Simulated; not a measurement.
# C15H17B3: one molecule under many settings, part 2 of 2

Gaussian basis; the settings change from run to run. Earlier steps stand in the parts before.

**5. r2SCAN50/def2-SVP**

Set apart from the defaults: coordinates scaled by 0.96, finite nuclei, D4 dispersion, high accuracy.

in.yaml reads:

```yaml
crystal:
  periodic: [false, false, false]
  atoms:
    - {symbol: C, position_ang: [3.149041, 0.690204, -1.940439]}
    - {symbol: B, position_ang: [3.515106, 0.043576, -0.635080]}
    - {symbol: C, position_ang: [4.906019, -0.304326, -0.171795]}
    - {symbol: C, position_ang: [4.752596, -1.056743, 0.903143]}
    - {symbol: C, position_ang: [3.405039, -1.211007, 1.278197]}
    - {symbol: C, position_ang: [2.576074, -0.544021, 0.465638]}
    - {symbol: C, position_ang: [1.209003, -0.516646, 0.547144]}
    - {symbol: C, position_ang: [0.445344, -1.321406, 1.322730]}
    - {symbol: C, position_ang: [-0.905159, -1.110371, 1.180885]}
    - {symbol: C, position_ang: [-1.192146, -0.120172, 0.305599]}
    - {symbol: C, position_ang: [-2.434193, 0.243247, -0.102438]}
    - {symbol: C, position_ang: [-2.694186, 1.187367, -1.024378]}
    - {symbol: C, position_ang: [-4.068346, 1.321888, -1.254154]}
    - {symbol: C, position_ang: [-4.801060, 0.497536, -0.517920]}
    - {symbol: B, position_ang: [-3.843848, -0.297638, 0.320368]}
    - {symbol: C, position_ang: [-4.173792, -1.363232, 1.333016]}
    - {symbol: B, position_ang: [0.193007, 0.475991, -0.023922]}
    - {symbol: C, position_ang: [0.462651, 1.869925, -0.515765]}
    - {symbol: H, position_ang: [2.159736, 0.504079, -2.280453]}
    - {symbol: H, position_ang: [3.228256, 1.749263, -1.791233]}
    - {symbol: H, position_ang: [3.842902, 0.463254, -2.716241]}
    - {symbol: H, position_ang: [5.848742, -0.097992, -0.600011]}
    - {symbol: H, position_ang: [5.535008, -1.516341, 1.451838]}
    - {symbol: H, position_ang: [3.119340, -1.773817, 2.128237]}
    - {symbol: H, position_ang: [0.828337, -2.071986, 1.964640]}
    - {symbol: H, position_ang: [-1.622076, -1.693116, 1.693079]}
    - {symbol: H, position_ang: [-1.973270, 1.763137, -1.538136]}
    - {symbol: H, position_ang: [-4.448978, 2.021433, -1.954126]}
    - {symbol: H, position_ang: [-5.855572, 0.468477, -0.567268]}
    - {symbol: H, position_ang: [-3.759153, -2.299506, 1.023662]}
    - {symbol: H, position_ang: [-5.216729, -1.504886, 1.485807]}
    - {symbol: H, position_ang: [-3.720560, -1.156292, 2.277453]}
    - {symbol: H, position_ang: [-0.253162, 2.568856, -0.151118]}
    - {symbol: H, position_ang: [0.342761, 1.864519, -1.580531]}
    - {symbol: H, position_ang: [1.443278, 2.226743, -0.316400]}
basis:
  gaussian: {orbitals: def2-SVP, nuclear_model: gaussian}
hamiltonian: {xc: {name: r2SCAN50}, dispersion: d4}
accuracy: high
scf: {omitted_lower_state_checks: [starts]}
output: {forces: true}
```

On the command line:

```bash
> dft run in.yaml --threads 2 --pin off --events-out ev --progress --plain --max-ram 32768MiB --backend cuda --devices 0, --max-vram 18GiB
```

Output:

```text
Functional definition: r2SCAN50
  name "r2SCAN50"
  cite "Bursch, Neugebauer, Ehlert & Grimme, J. Chem. Phys. 156, 134105 (2022) doi:10.1063/5.0086040"
  cite "Furness, Kaplan, Ning, Perdew & Sun, J. Phys. Chem. Lett. 11, 8208 (2020) doi:10.1021/acs.jpclett.0c02405"
  cite "Furness, Kaplan, Ning, Perdew & Sun, J. Phys. Chem. Lett. 11, 9248 (2020) doi:10.1021/acs.jpclett.0c03077"
  parent r2scan
  parameter a = 0.5
  parameter k0 = 0.174
  parameter k1 = 0.065
  parameter a1 = 4.9479
  exchange = (1 - a)*r2scan_x(k0 = k0, k1 = k1, a1 = a1) + a*exact_x
  correlation = r2scan_c
these checks for a lower state are left out or cut short: starts
8653 factors; integrals over basis functions are off by at most 1.7e-7 eV
mean field evaluation 1: about -17813.4149 eV, gradient 7.6e1 eV
mean field evaluation 2: about -17821.5100 eV, gradient 5.3e1 eV
mean field evaluation 4: about -17828.3232 eV, gradient 4.5e0 eV
mean field evaluation 8: about -17830.1038 eV, gradient 5.2e-1 eV
mean field evaluation 16: about -17830.1057 eV, gradient 3.7e-3 eV
mean field evaluation 32: about -17830.1057 eV, gradient 4.2e-7 eV
mean field -17830.10570947 eV, -655.2442991434 hartree, gradient 7.5e-8 eV, S^2 0.000000; 0 other end points of the search recorded, 0 dependent functions left out
the calculation of the forces begins
reference -17830.10571029 eV, -655.2442991733 hartree; 61, 61 occupied and 276, 276 virtual orbitals, 8653 factors
Total energy: -17830.57058767 eV, -655.2613831019 hartree
Atom 0 at     3.149041     0.690204    -1.940439 Å, force    -0.183708     0.133821    -0.542934 eV/Å
Atom 1 at     3.515106     0.043576    -0.635080 Å, force    -0.396240     0.157442    -0.137169 eV/Å
Atom 2 at     4.906019    -0.304326    -0.171795 Å, force     1.205447     0.289323    -0.258311 eV/Å
Atom 3 at     4.752596    -1.056743     0.903143 Å, force     1.564152    -0.171016     0.016616 eV/Å
Atom 4 at     3.405039    -1.211007     1.278197 Å, force    -1.383477    -0.199253     0.574700 eV/Å
Atom 5 at     2.576074    -0.544021     0.465638 Å, force     1.299373    -0.036741     0.192541 eV/Å
Atom 6 at     1.209003    -0.516646     0.547144 Å, force    -1.309737    -0.492633     0.225192 eV/Å
Atom 7 at     0.445344    -1.321406     1.322730 Å, force     2.189727    -0.303873     0.185585 eV/Å
Atom 8 at    -0.905159    -1.110371     1.180885 Å, force    -2.185937     0.400607    -0.212589 eV/Å
Atom 9 at    -1.192146    -0.120172     0.305599 Å, force     1.063793    -0.800124     0.623867 eV/Å
Atom 10 at    -2.434193     0.243247    -0.102438 Å, force    -1.149526     0.636555    -0.575920 eV/Å
Atom 11 at    -2.694186     1.187367    -1.024378 Å, force     1.682525    -0.123480     0.222421 eV/Å
Atom 12 at    -4.068346     1.321888    -1.254154 Å, force    -1.520986     0.465355    -0.548819 eV/Å
Atom 13 at    -4.801060     0.497536    -0.517920 Å, force    -1.225067     0.177576    -0.280879 eV/Å
Atom 14 at    -3.843848    -0.297638     0.320368 Å, force     0.229426    -0.306393     0.323220 eV/Å
Atom 15 at    -4.173792    -1.363232     1.333016 Å, force    -0.186182    -0.369243     0.380231 eV/Å
Atom 16 at     0.193007     0.475991    -0.023922 Å, force     0.041259     0.064814    -0.287195 eV/Å
Atom 17 at     0.462651     1.869925    -0.515765 Å, force     0.140242     0.574239    -0.082866 eV/Å
Atom 18 at     2.159736     0.504079    -2.280453 Å, force    -0.969256    -0.190641    -0.352201 eV/Å
Atom 19 at     3.228256     1.749263    -1.791233 Å, force     0.087489     0.964095     0.160299 eV/Å
Atom 20 at     3.842902     0.463254    -2.716241 Å, force     0.662486    -0.236214    -0.742560 eV/Å
Atom 21 at     5.848742    -0.097992    -0.600011 Å, force     0.981902     0.235269    -0.456015 eV/Å
Atom 22 at     5.535008    -1.516341     1.451838 Å, force     0.837078    -0.454494     0.502907 eV/Å
Atom 23 at     3.119340    -1.773817     2.128237 Å, force    -0.342752    -0.571511     0.855443 eV/Å
Atom 24 at     0.828337    -2.071986     1.964640 Å, force     0.435019    -0.763876     0.646503 eV/Å
Atom 25 at    -1.622076    -1.693116     1.693079 Å, force    -0.765996    -0.582141     0.517984 eV/Å
Atom 26 at    -1.973270     1.763137    -1.538136 Å, force     0.780599     0.583595    -0.517415 eV/Å
Atom 27 at    -4.448978     2.021433    -1.954126 Å, force    -0.442070     0.697215    -0.698094 eV/Å
Atom 28 at    -5.855572     0.468477    -0.567268 Å, force    -1.098930    -0.041745    -0.041248 eV/Å
Atom 29 at    -3.759153    -2.299506     1.023662 Å, force     0.390969    -0.851696    -0.309006 eV/Å
Atom 30 at    -5.216729    -1.504886     1.485807 Å, force    -1.011750    -0.128373     0.139880 eV/Å
Atom 31 at    -3.720560    -1.156292     2.277453 Å, force     0.427990     0.211750     0.881616 eV/Å
Atom 32 at    -0.253162     2.568856    -0.151118 Å, force    -0.685253     0.683084     0.363582 eV/Å
Atom 33 at     0.342761     1.864519    -1.580531 Å, force    -0.113823    -0.012833    -0.975322 eV/Å
Atom 34 at     1.443278     2.226743    -0.316400 Å, force     0.951212     0.361538     0.205957 eV/Å
Dipole moment:     0.038550    -0.001171     0.023648 e Å
Checks for a lower state left out: starts
```

It took 26 s on 1 × H100 (card shared with other runs) with 2 threads of AMD EPYC 7R13, shared host; peak host memory 2.2 GiB.

Largest force 2.232 eV/Å, dipole 0.22 D.

**6. All runs side by side**

| level | charge | multiplicity | geometry | functions | energy (eV) | time |
| --- | --- | --- | --- | --- | --- | --- |
| wB97M-V/cc-pVDZ | 0 | 1 | relaxed | 337 | -17850.912 | 14 s |
| B97M-V/cc-pVDZ | 0 | 3 | relaxed | 337 | -17862.144 | 17 s |
| PBE0/STO-3G | 0 | 1 | relaxed | 107 | -17621.269 | 12 s |
| r2SCAN50/def2-SVP | 0 | 1 | scaled | 337 | -17830.571 | 26 s |

**7. Outcome**

What follows sums up all 2 parts.

| quantity | value |
| --- | --- |
| runs | 4 |
| quickest | PBE0/STO-3G, 12 s |
| slowest | r2SCAN50/def2-SVP, 26 s |
| spread of total energies, same state and geometry | 229.6 eV |
| dipole, same state and geometry | 0.12 to 0.22 D |

In words: Run time spans a factor of 2, from PBE0/STO-3G to r2SCAN50/def2-SVP. The jobs differ in tasks and options as well as level. Total energies at one charge and spin differ by 230 eV between levels, so only differences within one level mean anything. At the PBE-D4/def2-SVP geometry and in the same state, runs without warnings or point charges leave forces up to 2.68 eV/Å (wB97M-V/cc-pVDZ).
